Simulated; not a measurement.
# Se: response to strain, part 2 of 2

Se is deformed so: equal xx and yy strain of +1 %. What stress and forces result, by LAPW, PAW and all-electron datasets made for the crystal?

DFT PBEsol; a database cell (COD). «Crystal datasets» are all-electron PAW datasets made for this crystal. The steps go on from the part before.

**5. Datasets made for this crystal**

input.yaml reads:

```yaml
crystal:
  lattice:
    - [4.4098619484, 0.0, 0.0]
    - [-2.2049309742, 3.8190524745, 0.0]
    - [0.0, 0.0, 4.9536]
  atoms:
    - { symbol: Se, position: [0.2254, 0.0, 0.3333333333] }
    - { symbol: Se, position: [0.0, 0.2254, 0.6666666667] }
    - { symbol: Se, position: [0.7746, 0.7746, 0.0] }
kpoints:
  mp_grid: { grid: [6, 6, 5] }
scf:
  occupations: { method: fermi_dirac, width: 0.03 }
hamiltonian:
  xc: pbesol
  pseudopotentials: { kind: all_electron, datasets: crystal }
output:
  forces: true
  stress: true
  eigenvalues: true
  efg: { contact_densities: true }
```

Started as:

```
dft run input.yaml --threads 1 --pin off --max-ram 6144MiB --backend cpu --events-out ev --progress --plain --runs-dir out
```

The log of the run:

```text
hamiltonian.pseudopotentials.datasets: crystal makes datasets for this crystal and solves the spheres of its atoms anew in each pass: cutoff 200.0 eV, the density's 1000.0 eV; for an error of 0.50 meV an atom under PBE, 1.5 meV for the cell; an energy difference from a run of another recipe may be off by several times the error for the cell, under r2SCAN by more, where some 0.1 meV an atom stays at smaller errors; Se in spheres of 1.191 Å, 6 of its electrons in bands, 10 on its site; only band paths and densities of states list, in semicore columns, the levels of the semicore shells that are solved separately: 3d of Se
Engine: dft
Pseudopotentials: kind: all_electron
Pseudopotential: Se, paw, valence charge 16, recommended cutoff 200 eV (normal), Koelling and Harmon's equation, gaussian nucleus
Functional definition: PBEsol
  exchange = pbesol_x
  correlation = pbesol_c
Crystal: 3 atoms, lattice volume = 83.426 Å³
Basis set: ecut = 200 eV, 539 PW (Γ), exchange–correlation on 48×48×54 points (8 copies of the dense FFT grid, shifted against one another)
Bands: 13, of which v1, the nominal top of the filled ones, is band 9 counted from 1 (8 counted from 0)
Symmetry: 6 space group operations
Space group: P3121 (ITA 152), of the structure as read, at distance tolerance 4.4e-5 Å
k-points: 27 of 180 (time reversal used)
Non-local potential: Se, projectors of the file, l = 0: 1, l = 1: 2
PAW form: soft (Blöchl's): semilocal exchange-correlation on the pseudo side does not see the compensation charge
PAW one-centre angular grid: Se, 110 points (default); XC on its mesh's 1855 points in the sphere
Initial density: superposition of atomic densities (neutral atoms: chi_scale 0, normalization atom)
Initial wavefunctions: pseudopotential atomic-orbital guess
Functional: x = pbesol(κ = 0.804, μ = 0.12345679012345678), c = pbesol(β = 0.046)
iter 1 solved again at ethr=1.98e-3 eV; its pass at ethr=1.00e-1 eV (dr2=3.57e-1 eV) is discarded
SCF iter   1: F=—  HF=-198242.445659 eV  |F-HF|=—  |Δ(HF+E_count)|=         —  Δρ=2.69e-2  dr2=3.70e-1  ethr=1.98e-3  ⟨swp⟩=4.4  Hψ=2123  notcnv=0
preconditioner: auto → Resta (q_TF=auto, 2.113 Å⁻¹)  ε∞=4.2  [insulator: Δε(μ)=1.344 eV  Ē_g=9.570 eV  σ=0.030 eV  W_gap=1.00  n_scr=20 (ndim 8)  ℏωp=17.2 eV  f_vac=0.000  D(μ)=0.00/eV (n_scr^D=0)  ε∞_Penn≈4.2]
SCF iter   2: F=—  HF=-198242.379397 eV  |F-HF|=—  |Δ(HF+E_count)|=   6.63e-2  Δρ=1.40e-2  dr2=1.04e-1  ethr=1.98e-3  ⟨swp⟩=2.1  Hψ=704  notcnv=0
iter 3 solved again at ethr=6.66e-6 eV; its pass at ethr=5.77e-4 eV (dr2=1.20e-3 eV) is discarded
SCF iter   3: F=—  HF=-198242.360861 eV  |F-HF|=—  |Δ(HF+E_count)|=   1.85e-2  Δρ=1.35e-3  dr2=1.23e-3  ethr=6.66e-6  ⟨swp⟩=3.6  Hψ=1876  notcnv=0  defer=9
SCF iter   4: F=—  HF=-198242.361209 eV  |F-HF|=—  |Δ(HF+E_count)|=   3.48e-4  Δρ=5.62e-4  dr2=2.35e-4  ethr=6.66e-6  ⟨swp⟩=2.0  Hψ=608  notcnv=0  defer=1
SCF iter   5: F=—  HF=-198242.361364 eV  |F-HF|=—  |Δ(HF+E_count)|=   1.54e-4  Δρ=7.03e-5  dr2=5.75e-6  ethr=1.31e-6  ⟨swp⟩=2.2  Hψ=608  notcnv=0
SCF iter   6: F=—  HF=-198242.361371 eV  |F-HF|=—  |Δ(HF+E_count)|=   7.89e-6  Δρ=1.79e-5  dr2=2.99e-7  ethr=3.20e-8  ⟨swp⟩=3.0  Hψ=745  notcnv=0
SCF iter   7: F=-198242.361372 eV  HF=-198242.361372 eV  |F-HF|=1.48e-8  |Δ(HF+E_count)|=   4.29e-7  Δρ=3.43e-6  dr2=1.32e-8  ethr=1.66e-9  ⟨swp⟩=3.0  Hψ=748  notcnv=0  defer=1
SCF 1 converged in 7 iterations: F = -198242.361360 eV  dr2 = 1.32e-8
  Residual-converged pass: ⟨swp⟩=3.3  Hψ=795  notcnv=0  max |occ|·‖R‖ = 6.2e-6 eV (tolerance 6.5e-6 eV)  dr2=1.33e-8  dr2_onsite=9.18e-9  max |Δocc| = 1.9e-13
SCF converged after 7 iterations
Free energy (F): -198242.361360 eV
Harris-Foulkes:  -198242.361360 eV  (|F-HF|=1.48e-8)
Internal energy: -198242.361360 eV  (E = F + TS)
E sigma→0 (E₀):  -198242.361360 eV
Past the cutoff: the bands carry plane waves up to 1.75 times it, of which those up to 1.5 times it add -0.000360 eV an atom, each by itself; the spheres take 0.000106 eV an atom off the energy for waves past 1.75 times it
By the cutoff:   a pressure is off by up to 0.005 GPa (1.2 times the spheres' own share and the shells' term, over an atom's volume, and 0.004 GPa: a bound that held against runs at twice the plane waves)
Past the cutoffs: a stress includes 0.0017 GPa for waves and charges beyond them, in addition to the slope of what the spheres take
In the spheres:  the bands' charges fall short by 9.6e-8 e at most (sound up to 1e-3), those of shells solved beside the bands by 4.4e-8 e (sound up to 5e-4)
Fermi energy:    7.555375 eV
--- Per-component energies (eV) ---
  The terms above E_closure are by the made datasets' own strengths, without shells solved beside the bands.
--- Forces (eV/Å), atoms counted from 1 ---
  atom   1  Se     0.08999605     0.00000000     0.00000000
  atom   2  Se    -0.04499802     0.07793887     0.00000000
  atom   3  Se    -0.04499802    -0.07793887     0.00000000
  max |Σ_I F_I| component: 2.22e-16 eV/Å
--- Stress (GPa, compression-positive) ---
       -1.103734       0.000000       0.000000
        0.000000      -1.103734      -0.000000
        0.000000      -0.000000       0.054473
  P = ⅓ Tr σ = -0.7177 GPa (-7.177 kbar)
  It holds what live shells' own plane waves past their cutoff add
--- PAW observables at the nuclei: V_zz in 10²¹ V/m², potentials from the cell's mean, atoms counted from 1 ---
  atom   1  Se V_zz =   -51.894805   η = 0.3254   by run symmetry: allowed
            electrostatic potential = -4705.553649 V   contact ρ = 262488.640830 e/Å³
  atom   2  Se V_zz =   -51.894805   η = 0.3254   by run symmetry: allowed
            electrostatic potential = -4705.553649 V   contact ρ = 262488.640826 e/Å³
  atom   3  Se V_zz =   -51.894805   η = 0.3254   by run symmetry: allowed
            electrostatic potential = -4705.553649 V   contact ρ = 262488.640826 e/Å³
--- Band table (eV; the first three rows and the last of 27) ---
  k-point 0: bands = ["-8.7083", "-4.6650", "-4.6650", "3.1995", "3.1995", "3.2855", "5.0075", "5.0075", "6.6262", "8.8665", "8.8665"]
  k-point 1: bands = ["-8.5206", "-5.9442", "-3.4526", "2.7548", "3.3861", "3.4710", "5.0446", "5.3674", "6.3337", "8.5397", "8.6138"]
  k-point 2: bands = ["-7.9683", "-7.0862", "-2.6392", "2.3175", "3.5901", "3.6381", "5.2919", "5.7352", "5.8694", "8.1456", "8.2777"]
  k-point 26: bands = ["-7.5215", "-6.7673", "-3.6786", "1.4643", "1.8776", "2.5045", "5.7269", "6.4334", "6.8644", "8.3784", "9.6863"]
```

It took 6.7 s on 1 thread of Arm Neoverse V1, shared host; peak memory 0.39 GiB.

Read from it: pressure -0.72 GPa; gap on the k mesh 1.24 eV; largest force 0.090 eV/Å; Vzz Se1 -51.9 (η = 0.33) (10²¹ V/m²).

**6. Side by side**

Stress (GPa, compression positive):

| method | xx | yy | zz | yz | xz | xy |
| --- | --- | --- | --- | --- | --- | --- |
| LAPW | -1.10 | -1.10 | 0.06 | 0.00 | 0.00 | 0.00 |
| PAW | -1.10 | -1.10 | 0.06 | 0.00 | 0.00 | 0.00 |
| crystal datasets | -1.10 | -1.10 | 0.05 | 0.00 | 0.00 | 0.00 |

Forces (eV/Å):

| atom | LAPW x | LAPW y | LAPW z | PAW x | PAW y | PAW z | crystal datasets x | crystal datasets y | crystal datasets z |
| --- | --- | --- | --- | --- | --- | --- | --- | --- | --- |
| Se1 | 0.089 | 0.000 | 0.000 | 0.094 | 0.000 | 0.000 | 0.090 | 0.000 | 0.000 |
| Se2 | -0.045 | 0.077 | 0.000 | -0.047 | 0.081 | 0.000 | -0.045 | 0.078 | 0.000 |
| Se3 | -0.045 | -0.077 | 0.000 | -0.047 | -0.081 | 0.000 | -0.045 | -0.078 | 0.000 |

| method | pressure (GPa) | gap on the k mesh (eV) | largest force (eV/Å) | Vzz Se1 (10²¹ V/m²) | SCF cycles, all passes |
| --- | --- | --- | --- | --- | --- |
| LAPW | -0.71 | 1.24 | 0.089 | – | 8 |
| PAW | -0.71 | 1.23 | 0.094 | -51.45 | 7 |
| crystal datasets | -0.72 | 1.24 | 0.090 | -51.89 | 7 |

**7. Outcome**

This closing draws on all 2 parts.

| quantity | value |
| --- | --- |
| pressure | LAPW -0.71, PAW -0.71, crystal datasets -0.72 GPa |
| largest shear or deviatoric stress (LAPW) | 0.77 GPa |

**Reading.** The largest part of the stress beyond the pressure is 0.77 GPa in size, in the zz component; the atoms are carried along and not relaxed. No run of the undeformed cell stands beside it, so the pressure holds what the given cell had before the change. PAW: stress within 0.01 GPa of LAPW, forces within 4 meV/Å. Crystal datasets: stress within 0.01 GPa of LAPW, forces within 1 meV/Å.
